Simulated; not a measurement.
# Li3Au: vibrations against volume

The task, for Li3Au: derive Grüneisen parameters.

Computed with an electronic-structure code (DFT PBEsol, scalar-relativistic, plane waves, PAW, unless a step's input says otherwise).

3 further runs of the same task are left out: 3 set aside as unsound or not needed. Runs told in other sessions of the task aren't counted.

### 1 Starting point

The structure is cubic, space group Fm-3m (No. 225). Conventional cell: a = 6.221 Å, b = 6.221 Å, c = 6.221 Å, α = 90.00°, β = 90.00°, γ = 90.00°. Around Li (site symmetry -43m) lie 4 Li at 2.69 Å and 4 Au at 2.69 Å. Around Li (site symmetry m-3m) lie 8 Li at 2.69 Å. Around Au (site symmetry m-3m) lie 8 Li at 2.69 Å.

As a file:

```
CELL_PARAMETERS angstrom
0.00000 3.11054 3.11054
3.11054 0.00000 3.11054
3.11054 3.11054 0.00000
ATOMIC_POSITIONS crystal
Li 0.25000 0.25000 0.25000
Li 0.75000 0.75000 0.75000
Li 0.50000 0.50000 0.50000
Au 0.00000 0.00000 0.00000
```

This cell was relaxed beforehand with the same method: volume 15.05 Å³/atom, gap on the mesh none (metal).

### 2 The cell at 0.98 of its volume

The input, input.yaml:

```yaml
crystal:
  lattice:
    - [0.0, 3.0896672359, 3.0896672359]
    - [3.0896672359, 0.0, 3.0896672359]
    - [3.0896672359, 3.0896672359, 0.0]
  atoms:
    - { symbol: Li, position: [0.25, 0.25, 0.25] }
    - { symbol: Li, position: [0.75, 0.75, 0.75] }
    - { symbol: Li, position: [0.5, 0.5, 0.5] }
    - { symbol: Au, position: [0.0, 0.0, 0.0] }
basis:
  ecutwfc: 420
kpoints:
  mp_grid: { grid: [12, 12, 12] }
hamiltonian:
  xc: pbesol
scf:
  occupations: { method: fermi_dirac, width: 0.15 }
output:
  forces: true
  stress: true
  eigenvalues: true
```

The run is started by

```console
> dft run input.yaml --threads 1 --pin off --max-ram 3072MiB --backend cpu --events-out ev --progress --plain --runs-dir out
```

Standard output, cut to the lines that bear on the results:

```text
Warning: RAYON_NUM_THREADS=1 ignored (pool sized by the plan → 1); use --threads N
[...]
Pseudopotentials: kind: paw
Pseudopotential: Li, paw, valence charge 3, recommended cutoff 420 eV (normal), Li.paw
Pseudopotential: Au, paw, valence charge 19, recommended cutoff 420 eV (normal), Au.paw
Functional definition: PBEsol
[...]
Crystal: 4 atoms, lattice volume = 58.988 Å³
Basis set: ecut = 420 eV, 1139 PW (Γ), exchange–correlation on 60×60×60 points (8 copies of the dense FFT grid, shifted against one another)
Bands: 18, of which v1, the nominal top of the filled ones, is band 14 counted from 1 (13 counted from 0)
Symmetry: 48 space group operations
Space group: Fm-3m (ITA 225), of the structure as read, at distance tolerance 3.9e-5 Å
k-points: 72 of 1728
[...]
SCF iter   1: F=—  HF=-13617.613534 eV  |F-HF|=—  |Δ(HF+E_count)|=         —  Δρ=3.41e-3  dr2=5.23e-3  ethr=1.77e-3  ⟨swp⟩=3.4  Hψ=5220  notcnv=0
[...]
SCF iter   6: F=-13617.610418 eV  HF=-13617.610418 eV  |F-HF|=1.24e-8  |Δ(HF+E_count)|=   3.22e-7  Δρ=7.29e-6  dr2=3.37e-8  ethr=3.57e-10  ⟨swp⟩=3.0  Hψ=5168  notcnv=0
[...]
SCF converged after 6 iterations
Free energy (F): -13617.610418 eV
[...]
E sigma→0 (E₀):  -13617.561530 eV
Entropy (-TS):   -0.097775 eV (-24.444 meV/atom)
Fermi energy:    7.516341 eV
[...]
--- Forces (eV/Å), atoms counted from 1 ---
  atom   1  Li     0.00000000    -0.00000000     0.00000000
  atom   2  Li     0.00000000     0.00000000     0.00000000
  atom   3  Li     0.00000000    -0.00000000     0.00000000
  atom   4  Au    -0.00000000     0.00000000     0.00000000
[...]
--- Stress (GPa, compression-positive) ---
        0.770505      -0.000000      -0.000000
       -0.000000       0.770505       0.000000
        0.000000      -0.000000       0.770505
  P = ⅓ Tr σ = 0.7705 GPa (7.705 kbar)
--- Band table (eV; the first three rows and the last of 72) ---
  k-point 0: bands = ["-98.2666", "-49.6323", "-49.6323", "-49.6323", "-38.1338", "-37.5589", "-37.5419", "1.3803", "2.9145", "2.9145", "2.9145", "3.3235", "3.3235", "11.6412", "11.6412", "11.6412", "13.6143", "13.6143"]
[...]
```

Wall time 3.9 s (1 thread of Arm Neoverse V1, shared host); peak memory 0.35 GiB.

### 3 Phonons at Γ at 0.98 V

input.yaml, as its differences from that of step 2:

```diff
@@ -19,4 +19,5 @@
 output:
-  forces: true
-  stress: true
   eigenvalues: true
+phonons:
+  method: dfpt
+  eigenvectors: true
```

The run is started by

```console
> dft run input.yaml --threads 1 --pin off --max-ram 3072MiB --backend cpu --events-out ev --progress --plain --runs-dir out
```

Standard output, cut to the lines that bear on the results:

```text
Warning: RAYON_NUM_THREADS=1 ignored (pool sized by the plan → 1); use --threads N
zone centre: on kpoints.mp_grid the ground state, and the responses unless they are solved on pairs of k-points, stand on 163 of the mesh's 1728 k-points, reduced under 8 symmetry operations, with k and −k counted as one. Each operation leaves every solved displacement unchanged or reverses it
[...]
[... 4 set-up lines as earlier in the session ...]
[...]
Crystal: 4 atoms, lattice volume = 58.988 Å³
Basis set: ecut = 420 eV, 1139 PW (Γ), exchange–correlation on 60×60×60 points (8 copies of the dense FFT grid, shifted against one another)
Bands: 18, of which v1, the nominal top of the filled ones, is band 14 counted from 1 (13 counted from 0)
[...]
SCF converged after 9 iterations
Free energy (F): -13617.610418 eV
[...]
E sigma→0 (E₀):  -13617.561530 eV
Entropy (-TS):   -0.097775 eV (-24.444 meV/atom)
Fermi energy:    7.516347 eV
[...]
--- Band table (eV; the first three rows and the last of 163) ---
  k-point 0: bands = ["-98.2668", "-49.6324", "-49.6324", "-49.6324", "-38.1340", "-37.5586", "-37.5415", "1.3803", "2.9145", "2.9145", "2.9145", "3.3234", "3.3234", "11.6412", "11.6412", "11.6412", "13.6143", "13.6143"]
[...]
--- Phonons (Γ-DFPT): 3 representative perturbations + reference, on 163 of 1728 k-points (Σ response iterations 10) ---
  k mesh reduced under 8 symmetry operations, with k and −k counted as one. Each operation leaves every solved displacement unchanged or reverses it
  ASR residual: 1.940e-4 → 0.000e0 eV/Å²; symmetrization residual: 6.436e-7 eV/Å²
  ASR residual per site (eV/Å²): 1.21e-5 1.21e-5 9.46e-6 1.94e-4
  Γ frequencies (cm⁻¹): 0.00 0.00 0.00 182.46 182.46 182.46 383.24 383.24 383.24 383.30 383.30 383.30
  non-analytic LO–TO correction: not included (Born effective charges unavailable; polar crystals: no LO–TO splitting at Γ)
```

Run time: 67 s. Hardware: 1 thread of Arm Neoverse V1, shared host; peak memory 0.77 GiB.

The optical modes at Γ, the three translations left out (i: imaginary):

```csv
cm⁻¹,THz,modes
182,5.47,3
383,11.49,3
383,11.49,3
```

### 4 The cell at 1.02 of its volume

input.yaml, as its differences from that of step 3:

```diff
@@ -2,5 +2,5 @@
   lattice:
-    - [0.0, 3.0896672359, 3.0896672359]
-    - [3.0896672359, 0.0, 3.0896672359]
-    - [3.0896672359, 3.0896672359, 0.0]
+    - [0.0, 3.1311442287, 3.1311442287]
+    - [3.1311442287, 0.0, 3.1311442287]
+    - [3.1311442287, 3.1311442287, 0.0]
   atoms:
@@ -19,5 +19,8 @@
 output:
+  forces: true
+  stress: true
   eigenvalues: true
-phonons:
-  method: dfpt
-  eigenvectors: true
+  write_density: true
+  write_potential: true
+  elf: true
+  volumetric_format: npy
```

The run is started by

```console
> dft run input.yaml --threads 1 --pin off --max-ram 3072MiB --backend cpu --events-out ev --progress --plain --runs-dir out
```

Standard output, cut to the lines that bear on the results:

```text
Warning: RAYON_NUM_THREADS=1 ignored (pool sized by the plan → 1); use --threads N
[...]
[... 4 set-up lines as earlier in the session ...]
[...]
Crystal: 4 atoms, lattice volume = 61.396 Å³
Basis set: ecut = 420 eV, 1243 PW (Γ), exchange–correlation on 60×60×60 points (8 copies of the dense FFT grid, shifted against one another)
Bands: 18, of which v1, the nominal top of the filled ones, is band 14 counted from 1 (13 counted from 0)
[... 2 set-up lines as earlier in the session ...]
k-points: 72 of 1728
[...]
SCF iter   1: F=—  HF=-13617.613715 eV  |F-HF|=—  |Δ(HF+E_count)|=         —  Δρ=3.42e-3  dr2=5.56e-3  ethr=1.77e-3  ⟨swp⟩=3.4  Hψ=5232  notcnv=0
[...]
SCF converged after 6 iterations
Free energy (F): -13617.610545 eV
[...]
E sigma→0 (E₀):  -13617.560953 eV
Entropy (-TS):   -0.099183 eV (-24.796 meV/atom)
Fermi energy:    7.114227 eV
[...]
--- Forces (eV/Å), atoms counted from 1 ---
  atom   1  Li     0.00000000    -0.00000000    -0.00000000
  atom   2  Li     0.00000000    -0.00000000     0.00000000
  atom   3  Li     0.00000000     0.00000000     0.00000000
  atom   4  Au    -0.00000000     0.00000000    -0.00000000
[...]
--- Stress (GPa, compression-positive) ---
       -0.703281      -0.000000      -0.000000
        0.000000      -0.703281      -0.000000
        0.000000      -0.000000      -0.703281
  P = ⅓ Tr σ = -0.7033 GPa (-7.033 kbar)
--- Band table (eV; the first three rows and the last of 72) ---
  k-point 0: bands = ["-98.5926", "-49.9583", "-49.9583", "-49.9583", "-38.6143", "-38.0322", "-38.0175", "1.1024", "2.6223", "2.6223", "2.6223", "3.0039", "3.0039", "11.1539", "11.1539", "11.1539", "13.0337", "13.0337"]
[...]
```

Wall time 6.1 s (1 thread of Arm Neoverse V1, shared host); peak memory 0.35 GiB.

The maps below are laid out on this run's own conventional cell (a, b, c = 6.262, 6.262, 6.262 Å).

Density in a lattice plane of the grid's cell (edges 6.26 and 6.26 Å, at 0.000 of the third edge), which holds Li and Au.

Ten even steps from '0' (0.06 e/Å³) to '9' (15.11 e/Å³):
```
753100000001210000000135
321000000000000000000012
000000000000000000000000
000000000000000000000000
000000000000000000000000
000000000000000000000000
000000000000000000000000
000000000012321000000000
210000000135753100000001
630000000148984100000003
210000000135753100000001
000000000012321000000000
000000000000000000000000
000000000000000000000000
000000000000000000000000
000000000000000000000000
000000000000000000000000
321000000000000000000012
753100000001210000000135
984100000003630000000148
```
Columns run along the first of these edges and rows up along the second, over one cell in 24 and 20 even steps from the bottom left corner. Atoms in the plane (fractional): Li at (0.00, 0.50), Li at (0.50, 0.00), Au at (0.00, 0.00), Au at (0.50, 0.50).

ELF in the same plane.

Ten even steps from ' ' (0.01) to '@' (0.97):
```
****++==--------..  ::##@@##::  ..--------==++**
++++==----------::      ..      ::----------==++
==----------------::..      ..::----------------
------------------------------------------------
------------::----------------------::----------
------------------------------------------------
    ..::----------------==----------------::..  
..      ::----------==++++++==----------::      
@@##::  ..--------==++******++==--------..  ::##
@@@@==  ..--------==++##%%##++==--------..  ==@@
@@##::  ..--------==++******++==--------..  ::##
..      ::----------==++++++==----------::      
    ..::----------------==----------------::..  
------------------------------------------------
------------::----------------------::----------
------------------------------------------------
==----------------::..      ..::----------------
++++==----------::      ..      ::----------==++
****++==--------..  ::##@@##::  ..--------==++**
%%##++==--------..  ==@@@@@@==  ..--------==++##
```
Columns run along the first of these edges and rows up along the second, over one cell in 24 and 20 even steps from the bottom left corner. Atoms in the plane (fractional): Li at (0.00, 0.50), Li at (0.50, 0.00), Au at (0.00, 0.00), Au at (0.50, 0.50).

Both are smooth fields of the valence electrons: close to the nuclei they are not physical.

### 5 Phonons at Γ at 1.02 V

input.yaml, as its differences from that of step 4:

```diff
@@ -19,8 +19,5 @@
 output:
-  forces: true
-  stress: true
   eigenvalues: true
-  write_density: true
-  write_potential: true
-  elf: true
-  volumetric_format: npy
+phonons:
+  method: dfpt
+  eigenvectors: true
```

The run is started by

```console
> dft run input.yaml --threads 1 --pin off --max-ram 3072MiB --backend cpu --events-out ev --progress --plain --runs-dir out
```

Standard output, cut to the lines that bear on the results:

```text
Warning: RAYON_NUM_THREADS=1 ignored (pool sized by the plan → 1); use --threads N
zone centre: on kpoints.mp_grid the ground state, and the responses unless they are solved on pairs of k-points, stand on 163 of the mesh's 1728 k-points, reduced under 8 symmetry operations, with k and −k counted as one. Each operation leaves every solved displacement unchanged or reverses it
[...]
[... 4 set-up lines as earlier in the session ...]
[...]
Crystal: 4 atoms, lattice volume = 61.396 Å³
Basis set: ecut = 420 eV, 1243 PW (Γ), exchange–correlation on 60×60×60 points (8 copies of the dense FFT grid, shifted against one another)
Bands: 18, of which v1, the nominal top of the filled ones, is band 14 counted from 1 (13 counted from 0)
[...]
SCF converged after 10 iterations
Free energy (F): -13617.610545 eV
[...]
E sigma→0 (E₀):  -13617.560953 eV
Entropy (-TS):   -0.099183 eV (-24.796 meV/atom)
Fermi energy:    7.114228 eV
[...]
--- Band table (eV; the first three rows and the last of 163) ---
  k-point 0: bands = ["-98.5928", "-49.9585", "-49.9585", "-49.9585", "-38.6145", "-38.0318", "-38.0171", "1.1024", "2.6222", "2.6222", "2.6222", "3.0038", "3.0038", "11.1538", "11.1538", "11.1538", "13.0337", "13.0337"]
[...]
--- Phonons (Γ-DFPT): 3 representative perturbations + reference, on 163 of 1728 k-points (Σ response iterations 10) ---
  k mesh reduced under 8 symmetry operations, with k and −k counted as one. Each operation leaves every solved displacement unchanged or reverses it
  ASR residual: 1.381e-4 → 0.000e0 eV/Å²; symmetrization residual: 6.846e-7 eV/Å²
  ASR residual per site (eV/Å²): 1.05e-5 1.05e-5 4.14e-6 1.38e-4
  Γ frequencies (cm⁻¹): 0.00 0.00 0.00 165.43 165.43 165.43 364.67 364.67 364.67 368.47 368.47 368.47
  non-analytic LO–TO correction: not included (Born effective charges unavailable; polar crystals: no LO–TO splitting at Γ)
```

Wall time 78 s (1 thread of Arm Neoverse V1, shared host); peak memory 0.79 GiB.

The optical modes at Γ, the three translations left out (i: imaginary):

```csv
cm⁻¹,meV,modes
165,20.5,3
365,45.2,3
368,45.7,3
```

### 6 How the modes move with volume

γ = −d ln ν / d ln V from the cells at 0.98 and 1.02 of the volume, modes matched by rank (crossings can mismatch them); frequencies in cm⁻¹:

```csv
0.98 V,V,1.02 V,γ
182,174,165,2.45
383,374,365,1.24
383,376,368,0.99
```

The strained cells stand under 0.77 and -0.70 GPa, so B = −dP/d ln V ≈ 37 GPa.

### 7 What came out

| quantity | value |
| --- | --- |
| optical modes at Γ at 0.98 V | 182 to 383 cm⁻¹ |
| optical modes at Γ at 1.02 V | 165 to 368 cm⁻¹ |
| bulk modulus from the two pressures | 37 GPa |
| mode Grüneisen parameters | 0.99 to 2.45, mean 1.56 |

**Reading.** All real modes stiffen on compression; these are zone-centre modes alone. The runs treat Au without spin-orbit coupling. In a metal such response values depend on mesh and smearing, which were not converged here.
